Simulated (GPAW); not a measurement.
The system is Ir3Rh.

```xyz
4
Lattice="3.8403 0.0000 0.0000 0.0000 3.8403 0.0000 0.0000 0.0000 3.8403" Properties=species:S:1:pos:R:3 pbc="T T T"
Ir    1.9202    1.9202    0.0000
Ir    0.0000    1.9202    1.9202
Ir    1.9202    0.0000    1.9202
Rh    0.0000    0.0000    0.0000
```

The cell comes from a database or a generator and needn't be the stable form of this composition.

* Program: GPAW 26.7.0
* Task: relaxation of cell and atoms
* Functional: PBEsol
* Dispersion: D3(BJ)
* Potentials or basis: PAW data sets generated in the run's folder for this functional
* Cutoff: 600 eV
* Basis: pw
* k mesh: 7 × 7 × 7
* Occupations: fermi-dirac, width 0.05 eV
* Spin: no spin polarisation

At the start: pressure -14.1 GPa; volume 14.16 Å³/atom.

Problem. How do energy, volume and symmetry change on relaxing?

Solution. Over 4 steps the energy falls by 25.5 meV/atom and the volume is 13.60 Å³/atom (-3.9 %); space group Pm-3m (No. 221, to 0.05 Å).

Step by step:
| step | energy change (eV) | largest force (eV/Å) | pressure (GPa) | volume (Å³) |
| --- | --- | --- | --- | --- |
| 1 | 0.0000 | 0.0000 | -14.12 | 56.64 |
| 2 | -0.0559 | 0.0000 | -9.76 | 55.89 |
| 3 | -0.1016 | 0.0000 | 0.68 | 54.31 |
| 4 | -0.1018 | 0.0000 | -0.03 | 54.40 |

Final structure:
```
CELL_PARAMETERS angstrom
3.78919 0.00000 0.00000
0.00000 3.78919 0.00000
0.00000 0.00000 3.78919
ATOMIC_POSITIONS crystal
Ir 0.50000 0.50000 0.00000
Ir 0.00000 0.50000 0.50000
Ir 0.50000 0.00000 0.50000
Rh 0.00000 0.00000 0.00000
```

Caveat: the real-space grid changes only in steps as the cell moves; pairwise dispersion overbinds metals, which lowers pressure and volume.

Timing: the PBEsol+D3(BJ) cell relaxation behind this (4 atoms in its input) took 2.4 min of wall time on one thread of Arm Neoverse V2. The host was shared with other jobs.
